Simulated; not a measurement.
# BGeH₄ (doublet): B97M-V, PBE0 over a scan of the distance Ge1–B2, cc-pVDZ

Aim: run BGeH₄ (doublet) with these functionals over a scan of the distance Ge1–B2, and hold them against the top wave-function level at the same points.

The runs use an electronic-structure code, Gaussian basis; cc-pVDZ, all electrons in the functionals.

The runs, in order: B97M-V, PBE0, at 1.616 Å; 1.777 Å; 1.974 Å; 2.130 Å; 2.450 Å; 2.779 Å; 3.146 Å; 3.691 Å; 4.282 Å; 5.232 Å; 6.777 Å.

19 further runs of the same task are left out: 1 for a mislabelled method, 15 that didn't finish, 3 set aside as unsound or not needed.

### 1 What is computed

The geometry derives from a PBE0/def2-TZVP stationary point (not a proven minimum). One bond is set to the value named and the two fragments are kept rigid. No spin-orbit coupling is included. The filled d shell of Ge may be among the frozen orbitals whatever the setting's name suggests; the logs give the count.

6 atoms, charge 0, spin multiplicity 2.

Atoms are counted from 1 here; the program's logs count them from 0.

Bond lengths: Ge1–B2 1.974 Å, Ge1–H3 1.536 Å, Ge1–H4 1.536 Å, B2–H5 1.193 Å, B2–H6 1.193 Å. Angles: B2–Ge1–H3 125.2°, B2–Ge1–H4 125.2°, H3–Ge1–H4 109.7°, Ge1–B2–H5 119.1°, Ge1–B2–H6 119.1°, H5–B2–H6 121.9°.

Geometry (Å):

```
Ge    0.00000    0.00000    0.28233
B     0.00000    0.00000   -1.69122
H     0.00000    1.25526    1.16698
H     0.00000   -1.25526    1.16698
H     0.00000    1.04237   -2.27063
H     0.00000   -1.04237   -2.27063
```

No dispersion term is added; B97M-V holds VV10 nonlocal correlation.

The geometry shown and the zero of energy belong to the point 1.974 Å. The yardstick, UCCSDT(Q), and other wave-function levels (R restricted, U unrestricted, valence and pair active spaces) come from earlier runs.

### 2 B97M-V, 1.616 Å

Contents of in.yaml:

```yaml
crystal:
  periodic: [false, false, false]
  atoms:
    - {symbol: Ge, position_ang: [0.000000, 0.000000, 0.229907]}
    - {symbol: B, position_ang: [0.000000, 0.000000, -1.386093]}
    - {symbol: H, position_ang: [0.000000, 1.255258, 1.114554]}
    - {symbol: H, position_ang: [0.000000, -1.255258, 1.114554]}
    - {symbol: H, position_ang: [0.000000, 1.042369, -1.965502]}
    - {symbol: H, position_ang: [0.000000, -1.042369, -1.965502]}
basis:
  gaussian: {orbitals: cc-pVDZ}
magnetization: {spin_polarized: true, initial_magnetization: 1}
hamiltonian: {xc: {name: B97M-V}}
```

On the command line:

```bash
$ dft run in.yaml --threads 1 --pin off --events-out ev --progress --plain --max-ram 2393MiB
```

Standard output (excerpt; [...] marks lines left out):

```text
Functional definition: B97M-V
  name "B97M-V"
  cite "Mardirossian & Head-Gordon, J. Chem. Phys. 142, 074111 (2015) doi:10.1063/1.4907719"
  cite "Becke, J. Chem. Phys. 107, 8554 (1997) doi:10.1063/1.475007"
  cite "Vydrov & Van Voorhis, J. Chem. Phys. 133, 244103 (2010) doi:10.1063/1.3521275"
  # Of w^i u^j: cxij and so on, Table III.
[...]
  gx(w, u) = cx00 + cx01*u + cx02*u^2 + (cx10 + cx11*u)*w
  gss(w, u) = css00 + css02*u^2 + css10*w + (css32*w^3 + css42*w^4)*u^2
  gos(w, u) = cos00 + cos01*u + cos03*u^3 + cos10*w + cos32*w^3*u^2
[...]
      + integral(e_c_pw_mod_opposite_spin*gos(b97_w_opposite, b97_u_opposite)) + vv10(b, c)
761 factors; their error is unknown
[...]
mean field -57244.63782340 eV, -2103.7016382009 hartree, gradient 1.8e-5 eV, S^2 0.752736; 0 other end points of the search recorded, 0 dependent functions left out
reference -57244.63787021 eV, -2103.7016399212 hartree; 21, 20 occupied and 40, 41 virtual orbitals, 761 factors
Total energy: -57244.63787021 eV, -2103.7016399212 hartree
```

Run time: 10 s. Hardware: 1 thread of Arm Neoverse V1, shared host.

From the report: ⟨S²⟩ of the determinant 0.753 (pure doublet: 0.75).

### 3 B97M-V, 1.777 Å

Contents of in.yaml:

```yaml
crystal:
  periodic: [false, false, false]
  atoms:
    - {symbol: Ge, position_ang: [0.000000, 0.000000, 0.253513]}
    - {symbol: B, position_ang: [0.000000, 0.000000, -1.523487]}
    - {symbol: H, position_ang: [0.000000, 1.255258, 1.138160]}
    - {symbol: H, position_ang: [0.000000, -1.255258, 1.138160]}
    - {symbol: H, position_ang: [0.000000, 1.042369, -2.102896]}
    - {symbol: H, position_ang: [0.000000, -1.042369, -2.102896]}
basis:
  gaussian: {orbitals: cc-pVDZ}
magnetization: {spin_polarized: true, initial_magnetization: 1}
hamiltonian: {xc: {name: B97M-V}}
```

Same command.

Standard output (excerpt; [...] marks lines left out):

```text
Functional definition: B97M-V
  name "B97M-V"
  cite "Mardirossian & Head-Gordon, J. Chem. Phys. 142, 074111 (2015) doi:10.1063/1.4907719"
  cite "Becke, J. Chem. Phys. 107, 8554 (1997) doi:10.1063/1.475007"
  cite "Vydrov & Van Voorhis, J. Chem. Phys. 133, 244103 (2010) doi:10.1063/1.3521275"
  # Of w^i u^j: cxij and so on, Table III.
[...]
  gx(w, u) = cx00 + cx01*u + cx02*u^2 + (cx10 + cx11*u)*w
[...]
  gos(w, u) = cos00 + cos01*u + cos03*u^3 + cos10*w + cos32*w^3*u^2
[...]
      + integral(e_c_pw_mod_opposite_spin*gos(b97_w_opposite, b97_u_opposite)) + vv10(b, c)
761 factors; their error is unknown
[...]
mean field -57246.04321278 eV, -2103.7532853080 hartree, gradient 1.8e-5 eV, S^2 0.752699; 0 other end points of the search recorded, 0 dependent functions left out
reference -57246.04326020 eV, -2103.7532870507 hartree; 21, 20 occupied and 40, 41 virtual orbitals, 761 factors
Total energy: -57246.04326020 eV, -2103.7532870507 hartree
```

Wall time 10 s (1 thread of Arm Neoverse V1, shared host).

From the report: ⟨S²⟩ of the determinant 0.753 (pure doublet: 0.75).

### 4 B97M-V, 1.974 Å

Contents of in.yaml:

```yaml
crystal:
  periodic: [false, false, false]
  atoms:
    - {symbol: Ge, position_ang: [0.000000, 0.000000, 0.282333]}
    - {symbol: B, position_ang: [0.000000, 0.000000, -1.691224]}
    - {symbol: H, position_ang: [0.000000, 1.255258, 1.166980]}
    - {symbol: H, position_ang: [0.000000, -1.255258, 1.166980]}
    - {symbol: H, position_ang: [0.000000, 1.042369, -2.270633]}
    - {symbol: H, position_ang: [0.000000, -1.042369, -2.270633]}
basis:
  gaussian: {orbitals: cc-pVDZ}
magnetization: {spin_polarized: true, initial_magnetization: 1}
hamiltonian: {xc: {name: B97M-V}}
```

Launched as before.

Standard output (excerpt; [...] marks lines left out):

```text
Functional definition: B97M-V
  name "B97M-V"
  cite "Mardirossian & Head-Gordon, J. Chem. Phys. 142, 074111 (2015) doi:10.1063/1.4907719"
  cite "Becke, J. Chem. Phys. 107, 8554 (1997) doi:10.1063/1.475007"
  cite "Vydrov & Van Voorhis, J. Chem. Phys. 133, 244103 (2010) doi:10.1063/1.3521275"
  # Of w^i u^j: cxij and so on, Table III.
[...]
  gx(w, u) = cx00 + cx01*u + cx02*u^2 + (cx10 + cx11*u)*w
[...]
  gos(w, u) = cos00 + cos01*u + cos03*u^3 + cos10*w + cos32*w^3*u^2
[...]
      + integral(e_c_pw_mod_opposite_spin*gos(b97_w_opposite, b97_u_opposite)) + vv10(b, c)
761 factors; their error is unknown
[...]
mean field -57246.47736224 eV, -2103.7692400064 hartree, gradient 2.9e-5 eV, S^2 0.752702; 0 other end points of the search recorded, 0 dependent functions left out
reference -57246.47741041 eV, -2103.7692417765 hartree; 21, 20 occupied and 40, 41 virtual orbitals, 761 factors
Total energy: -57246.47741041 eV, -2103.7692417765 hartree
```

Run time: 9.5 s. Hardware: 1 thread of Arm Neoverse V1, shared host.

From the report: ⟨S²⟩ of the determinant 0.753 (pure doublet: 0.75).

### 5 B97M-V, 2.130 Å

Contents of in.yaml:

```yaml
crystal:
  periodic: [false, false, false]
  atoms:
    - {symbol: Ge, position_ang: [0.000000, 0.000000, 0.305271]}
    - {symbol: B, position_ang: [0.000000, 0.000000, -1.824729]}
    - {symbol: H, position_ang: [0.000000, 1.255258, 1.189918]}
    - {symbol: H, position_ang: [0.000000, -1.255258, 1.189918]}
    - {symbol: H, position_ang: [0.000000, 1.042369, -2.404138]}
    - {symbol: H, position_ang: [0.000000, -1.042369, -2.404138]}
basis:
  gaussian: {orbitals: cc-pVDZ}
magnetization: {spin_polarized: true, initial_magnetization: 1}
hamiltonian: {xc: {name: B97M-V}}
```

Launched as before.

Standard output (excerpt; [...] marks lines left out):

```text
Functional definition: B97M-V
  name "B97M-V"
  cite "Mardirossian & Head-Gordon, J. Chem. Phys. 142, 074111 (2015) doi:10.1063/1.4907719"
  cite "Becke, J. Chem. Phys. 107, 8554 (1997) doi:10.1063/1.475007"
  cite "Vydrov & Van Voorhis, J. Chem. Phys. 133, 244103 (2010) doi:10.1063/1.3521275"
  # Of w^i u^j: cxij and so on, Table III.
[...]
  gx(w, u) = cx00 + cx01*u + cx02*u^2 + (cx10 + cx11*u)*w
[...]
  gos(w, u) = cos00 + cos01*u + cos03*u^3 + cos10*w + cos32*w^3*u^2
[...]
      + integral(e_c_pw_mod_opposite_spin*gos(b97_w_opposite, b97_u_opposite)) + vv10(b, c)
761 factors; their error is unknown
[...]
mean field -57246.31154394 eV, -2103.7631462962 hartree, gradient 1.9e-5 eV, S^2 0.752737; 0 other end points of the search recorded, 0 dependent functions left out
reference -57246.31159269 eV, -2103.7631480875 hartree; 21, 20 occupied and 40, 41 virtual orbitals, 761 factors
Total energy: -57246.31159269 eV, -2103.7631480875 hartree
```

Run time: 10 s. Hardware: 1 thread of Arm Neoverse V1, shared host.

From the report: ⟨S²⟩ of the determinant 0.753 (pure doublet: 0.75).

From 1.974 Å: +3.8 kcal/mol.

### 6 B97M-V, 2.450 Å

Contents of in.yaml:

```yaml
crystal:
  periodic: [false, false, false]
  atoms:
    - {symbol: Ge, position_ang: [0.000000, 0.000000, 0.352190]}
    - {symbol: B, position_ang: [0.000000, 0.000000, -2.097810]}
    - {symbol: H, position_ang: [0.000000, 1.255258, 1.236837]}
    - {symbol: H, position_ang: [0.000000, -1.255258, 1.236837]}
    - {symbol: H, position_ang: [0.000000, 1.042369, -2.677219]}
    - {symbol: H, position_ang: [0.000000, -1.042369, -2.677219]}
basis:
  gaussian: {orbitals: cc-pVDZ}
magnetization: {spin_polarized: true, initial_magnetization: 1}
hamiltonian: {xc: {name: B97M-V}}
```

Launched as before.

Standard output (excerpt; [...] marks lines left out):

```text
Functional definition: B97M-V
  name "B97M-V"
  cite "Mardirossian & Head-Gordon, J. Chem. Phys. 142, 074111 (2015) doi:10.1063/1.4907719"
  cite "Becke, J. Chem. Phys. 107, 8554 (1997) doi:10.1063/1.475007"
  cite "Vydrov & Van Voorhis, J. Chem. Phys. 133, 244103 (2010) doi:10.1063/1.3521275"
  # Of w^i u^j: cxij and so on, Table III.
[...]
  gx(w, u) = cx00 + cx01*u + cx02*u^2 + (cx10 + cx11*u)*w
[...]
  gos(w, u) = cos00 + cos01*u + cos03*u^3 + cos10*w + cos32*w^3*u^2
[...]
      + integral(e_c_pw_mod_opposite_spin*gos(b97_w_opposite, b97_u_opposite)) + vv10(b, c)
761 factors; their error is unknown
[...]
mean field -57245.43590125 eV, -2103.7309670210 hartree, gradient 1.0e-5 eV, S^2 0.752976; 0 other end points of the search recorded, 0 dependent functions left out
reference -57245.43595119 eV, -2103.7309688562 hartree; 21, 20 occupied and 40, 41 virtual orbitals, 761 factors
Total energy: -57245.43595119 eV, -2103.7309688562 hartree
```

Wall time 11 s (1 thread of Arm Neoverse V1, shared host).

From the report: ⟨S²⟩ of the determinant 0.753 (pure doublet: 0.75).

From 1.974 Å: +24.0 kcal/mol.

### 7 B97M-V, 2.779 Å

Contents of in.yaml:

```yaml
crystal:
  periodic: [false, false, false]
  atoms:
    - {symbol: Ge, position_ang: [0.000000, 0.000000, 0.400428]}
    - {symbol: B, position_ang: [0.000000, 0.000000, -2.378572]}
    - {symbol: H, position_ang: [0.000000, 1.255258, 1.285075]}
    - {symbol: H, position_ang: [0.000000, -1.255258, 1.285075]}
    - {symbol: H, position_ang: [0.000000, 1.042369, -2.957981]}
    - {symbol: H, position_ang: [0.000000, -1.042369, -2.957981]}
basis:
  gaussian: {orbitals: cc-pVDZ}
magnetization: {spin_polarized: true, initial_magnetization: 1}
hamiltonian: {xc: {name: B97M-V}}
```

Launched as before.

Standard output (excerpt; [...] marks lines left out):

```text
Functional definition: B97M-V
  name "B97M-V"
  cite "Mardirossian & Head-Gordon, J. Chem. Phys. 142, 074111 (2015) doi:10.1063/1.4907719"
  cite "Becke, J. Chem. Phys. 107, 8554 (1997) doi:10.1063/1.475007"
  cite "Vydrov & Van Voorhis, J. Chem. Phys. 133, 244103 (2010) doi:10.1063/1.3521275"
  # Of w^i u^j: cxij and so on, Table III.
[...]
  gx(w, u) = cx00 + cx01*u + cx02*u^2 + (cx10 + cx11*u)*w
[...]
  gos(w, u) = cos00 + cos01*u + cos03*u^3 + cos10*w + cos32*w^3*u^2
[...]
      + integral(e_c_pw_mod_opposite_spin*gos(b97_w_opposite, b97_u_opposite)) + vv10(b, c)
761 factors; their error is unknown
[...]
mean field -57244.40077812 eV, -2103.6929269474 hartree, gradient 2.6e-5 eV, S^2 0.754514; 1 other end points of the search recorded, 0 dependent functions left out
reference -57244.40082929 eV, -2103.6929288277 hartree; 21, 20 occupied and 40, 41 virtual orbitals, 761 factors
Total energy: -57244.40082929 eV, -2103.6929288277 hartree
```

Run time: 16 s. Hardware: 1 thread of Arm Neoverse V1, shared host.

From the report: ⟨S²⟩ of the determinant 0.755 (pure doublet: 0.75).

From 1.974 Å: +47.9 kcal/mol.

### 8 B97M-V, 3.146 Å

Contents of in.yaml:

```yaml
crystal:
  periodic: [false, false, false]
  atoms:
    - {symbol: Ge, position_ang: [0.000000, 0.000000, 0.454239]}
    - {symbol: B, position_ang: [0.000000, 0.000000, -2.691761]}
    - {symbol: H, position_ang: [0.000000, 1.255258, 1.338886]}
    - {symbol: H, position_ang: [0.000000, -1.255258, 1.338886]}
    - {symbol: H, position_ang: [0.000000, 1.042369, -3.271170]}
    - {symbol: H, position_ang: [0.000000, -1.042369, -3.271170]}
basis:
  gaussian: {orbitals: cc-pVDZ}
magnetization: {spin_polarized: true, initial_magnetization: 1}
hamiltonian: {xc: {name: B97M-V}}
```

Same command.

Standard output (excerpt; [...] marks lines left out):

```text
Functional definition: B97M-V
  name "B97M-V"
  cite "Mardirossian & Head-Gordon, J. Chem. Phys. 142, 074111 (2015) doi:10.1063/1.4907719"
  cite "Becke, J. Chem. Phys. 107, 8554 (1997) doi:10.1063/1.475007"
  cite "Vydrov & Van Voorhis, J. Chem. Phys. 133, 244103 (2010) doi:10.1063/1.3521275"
  # Of w^i u^j: cxij and so on, Table III.
[...]
  gx(w, u) = cx00 + cx01*u + cx02*u^2 + (cx10 + cx11*u)*w
[...]
  gos(w, u) = cos00 + cos01*u + cos03*u^3 + cos10*w + cos32*w^3*u^2
[...]
      + integral(e_c_pw_mod_opposite_spin*gos(b97_w_opposite, b97_u_opposite)) + vv10(b, c)
761 factors; their error is unknown
[...]
mean field -57243.41428561 eV, -2103.6566740165 hartree, gradient 2.7e-5 eV, S^2 0.795932; 9 other end points of the search recorded, 0 dependent functions left out
reference -57243.41433805 eV, -2103.6566759434 hartree; 21, 20 occupied and 40, 41 virtual orbitals, 761 factors
Total energy: -57243.41433805 eV, -2103.6566759434 hartree
```

It took 31 s on 1 thread of Arm Neoverse V1, shared host.

From the report: ⟨S²⟩ of the determinant 0.796 (pure doublet: 0.75).

From 1.974 Å: +70.6 kcal/mol.

### 9 B97M-V, 3.691 Å

Contents of in.yaml:

```yaml
crystal:
  periodic: [false, false, false]
  atoms:
    - {symbol: Ge, position_ang: [0.000000, 0.000000, 0.534147]}
    - {symbol: B, position_ang: [0.000000, 0.000000, -3.156853]}
    - {symbol: H, position_ang: [0.000000, 1.255258, 1.418794]}
    - {symbol: H, position_ang: [0.000000, -1.255258, 1.418794]}
    - {symbol: H, position_ang: [0.000000, 1.042369, -3.736262]}
    - {symbol: H, position_ang: [0.000000, -1.042369, -3.736262]}
basis:
  gaussian: {orbitals: cc-pVDZ}
magnetization: {spin_polarized: true, initial_magnetization: 1}
hamiltonian: {xc: {name: B97M-V}}
```

The command is unchanged.

Standard output (excerpt; [...] marks lines left out):

```text
Functional definition: B97M-V
  name "B97M-V"
  cite "Mardirossian & Head-Gordon, J. Chem. Phys. 142, 074111 (2015) doi:10.1063/1.4907719"
  cite "Becke, J. Chem. Phys. 107, 8554 (1997) doi:10.1063/1.475007"
  cite "Vydrov & Van Voorhis, J. Chem. Phys. 133, 244103 (2010) doi:10.1063/1.3521275"
  # Of w^i u^j: cxij and so on, Table III.
[...]
  gx(w, u) = cx00 + cx01*u + cx02*u^2 + (cx10 + cx11*u)*w
[...]
  gos(w, u) = cos00 + cos01*u + cos03*u^3 + cos10*w + cos32*w^3*u^2
[...]
      + integral(e_c_pw_mod_opposite_spin*gos(b97_w_opposite, b97_u_opposite)) + vv10(b, c)
761 factors; their error is unknown
[...]
mean field -57242.91704665 eV, -2103.6384008216 hartree, gradient 1.3e-5 eV, S^2 0.890294; 11 other end points of the search recorded, 0 dependent functions left out
reference -57242.91710166 eV, -2103.6384028432 hartree; 21, 20 occupied and 40, 41 virtual orbitals, 761 factors
Total energy: -57242.91710166 eV, -2103.6384028432 hartree
```

Wall time 41 s (1 thread of Arm Neoverse V1, shared host).

From the report: ⟨S²⟩ of the determinant 0.890 (pure doublet: 0.75).

From 1.974 Å: +82.1 kcal/mol.

### 10 B97M-V, 4.282 Å

Contents of in.yaml:

```yaml
crystal:
  periodic: [false, false, false]
  atoms:
    - {symbol: Ge, position_ang: [0.000000, 0.000000, 0.620801]}
    - {symbol: B, position_ang: [0.000000, 0.000000, -3.661199]}
    - {symbol: H, position_ang: [0.000000, 1.255258, 1.505448]}
    - {symbol: H, position_ang: [0.000000, -1.255258, 1.505448]}
    - {symbol: H, position_ang: [0.000000, 1.042369, -4.240608]}
    - {symbol: H, position_ang: [0.000000, -1.042369, -4.240608]}
basis:
  gaussian: {orbitals: cc-pVDZ}
magnetization: {spin_polarized: true, initial_magnetization: 1}
hamiltonian: {xc: {name: B97M-V}}
```

The command is unchanged.

Standard output (excerpt; [...] marks lines left out):

```text
Functional definition: B97M-V
  name "B97M-V"
  cite "Mardirossian & Head-Gordon, J. Chem. Phys. 142, 074111 (2015) doi:10.1063/1.4907719"
  cite "Becke, J. Chem. Phys. 107, 8554 (1997) doi:10.1063/1.475007"
  cite "Vydrov & Van Voorhis, J. Chem. Phys. 133, 244103 (2010) doi:10.1063/1.3521275"
  # Of w^i u^j: cxij and so on, Table III.
[...]
  gx(w, u) = cx00 + cx01*u + cx02*u^2 + (cx10 + cx11*u)*w
[...]
  gos(w, u) = cos00 + cos01*u + cos03*u^3 + cos10*w + cos32*w^3*u^2
[...]
      + integral(e_c_pw_mod_opposite_spin*gos(b97_w_opposite, b97_u_opposite)) + vv10(b, c)
761 factors; their error is unknown
[...]
mean field -57242.91806091 eV, -2103.6384380951 hartree, gradient 9.1e-6 eV, S^2 0.799661; 7 other end points of the search recorded, 0 dependent functions left out
reference -57242.91811842 eV, -2103.6384402085 hartree; 21, 20 occupied and 40, 41 virtual orbitals, 761 factors
Total energy: -57242.91811842 eV, -2103.6384402085 hartree
```

Wall time 48 s (1 thread of Arm Neoverse V1, shared host).

From the report: ⟨S²⟩ of the determinant 0.800 (pure doublet: 0.75).

From 1.974 Å: +82.1 kcal/mol.

### 11 B97M-V, 5.232 Å

Contents of in.yaml:

```yaml
crystal:
  periodic: [false, false, false]
  atoms:
    - {symbol: Ge, position_ang: [0.000000, 0.000000, 0.760092]}
    - {symbol: B, position_ang: [0.000000, 0.000000, -4.471908]}
    - {symbol: H, position_ang: [0.000000, 1.255258, 1.644739]}
    - {symbol: H, position_ang: [0.000000, -1.255258, 1.644739]}
    - {symbol: H, position_ang: [0.000000, 1.042369, -5.051317]}
    - {symbol: H, position_ang: [0.000000, -1.042369, -5.051317]}
basis:
  gaussian: {orbitals: cc-pVDZ}
magnetization: {spin_polarized: true, initial_magnetization: 1}
hamiltonian: {xc: {name: B97M-V}}
```

Same command.

Standard output (excerpt; [...] marks lines left out):

```text
Functional definition: B97M-V
  name "B97M-V"
  cite "Mardirossian & Head-Gordon, J. Chem. Phys. 142, 074111 (2015) doi:10.1063/1.4907719"
  cite "Becke, J. Chem. Phys. 107, 8554 (1997) doi:10.1063/1.475007"
  cite "Vydrov & Van Voorhis, J. Chem. Phys. 133, 244103 (2010) doi:10.1063/1.3521275"
  # Of w^i u^j: cxij and so on, Table III.
[...]
  gx(w, u) = cx00 + cx01*u + cx02*u^2 + (cx10 + cx11*u)*w
[...]
  gos(w, u) = cos00 + cos01*u + cos03*u^3 + cos10*w + cos32*w^3*u^2
[...]
      + integral(e_c_pw_mod_opposite_spin*gos(b97_w_opposite, b97_u_opposite)) + vv10(b, c)
761 factors; their error is unknown
[...]
mean field -57242.91097005 eV, -2103.6381775106 hartree, gradient 5.7e-6 eV, S^2 0.756910; 4 other end points of the search recorded, 0 dependent functions left out
reference -57242.91103093 eV, -2103.6381797480 hartree; 21, 20 occupied and 40, 41 virtual orbitals, 761 factors
Total energy: -57242.91103093 eV, -2103.6381797480 hartree
```

Wall time 41 s (1 thread of Arm Neoverse V1, shared host).

From the report: ⟨S²⟩ of the determinant 0.757 (pure doublet: 0.75).

From 1.974 Å: +82.2 kcal/mol.

### 12 B97M-V, 6.777 Å

Contents of in.yaml:

```yaml
crystal:
  periodic: [false, false, false]
  atoms:
    - {symbol: Ge, position_ang: [0.000000, 0.000000, 0.986622]}
    - {symbol: B, position_ang: [0.000000, 0.000000, -5.790378]}
    - {symbol: H, position_ang: [0.000000, 1.255258, 1.871269]}
    - {symbol: H, position_ang: [0.000000, -1.255258, 1.871269]}
    - {symbol: H, position_ang: [0.000000, 1.042369, -6.369787]}
    - {symbol: H, position_ang: [0.000000, -1.042369, -6.369787]}
basis:
  gaussian: {orbitals: cc-pVDZ}
magnetization: {spin_polarized: true, initial_magnetization: 1}
hamiltonian: {xc: {name: B97M-V}}
```

The command is unchanged.

Standard output (excerpt; [...] marks lines left out):

```text
Functional definition: B97M-V
  name "B97M-V"
  cite "Mardirossian & Head-Gordon, J. Chem. Phys. 142, 074111 (2015) doi:10.1063/1.4907719"
  cite "Becke, J. Chem. Phys. 107, 8554 (1997) doi:10.1063/1.475007"
  cite "Vydrov & Van Voorhis, J. Chem. Phys. 133, 244103 (2010) doi:10.1063/1.3521275"
  # Of w^i u^j: cxij and so on, Table III.
[...]
  gx(w, u) = cx00 + cx01*u + cx02*u^2 + (cx10 + cx11*u)*w
[...]
  gos(w, u) = cos00 + cos01*u + cos03*u^3 + cos10*w + cos32*w^3*u^2
[...]
      + integral(e_c_pw_mod_opposite_spin*gos(b97_w_opposite, b97_u_opposite)) + vv10(b, c)
761 factors; their error is unknown
[...]
mean field -57242.90533515 eV, -2103.6379704320 hartree, gradient 3.0e-6 eV, S^2 0.751990; 1 other end points of the search recorded, 0 dependent functions left out
reference -57242.90540101 eV, -2103.6379728521 hartree; 21, 20 occupied and 40, 41 virtual orbitals, 761 factors
Total energy: -57242.90540101 eV, -2103.6379728521 hartree
```

Run time: 21 s. Hardware: 1 thread of Arm Neoverse V1, shared host.

From the report: ⟨S²⟩ of the determinant 0.752 (pure doublet: 0.75).

From 1.974 Å: +82.4 kcal/mol.

(Part 1 of 3 ends here.)
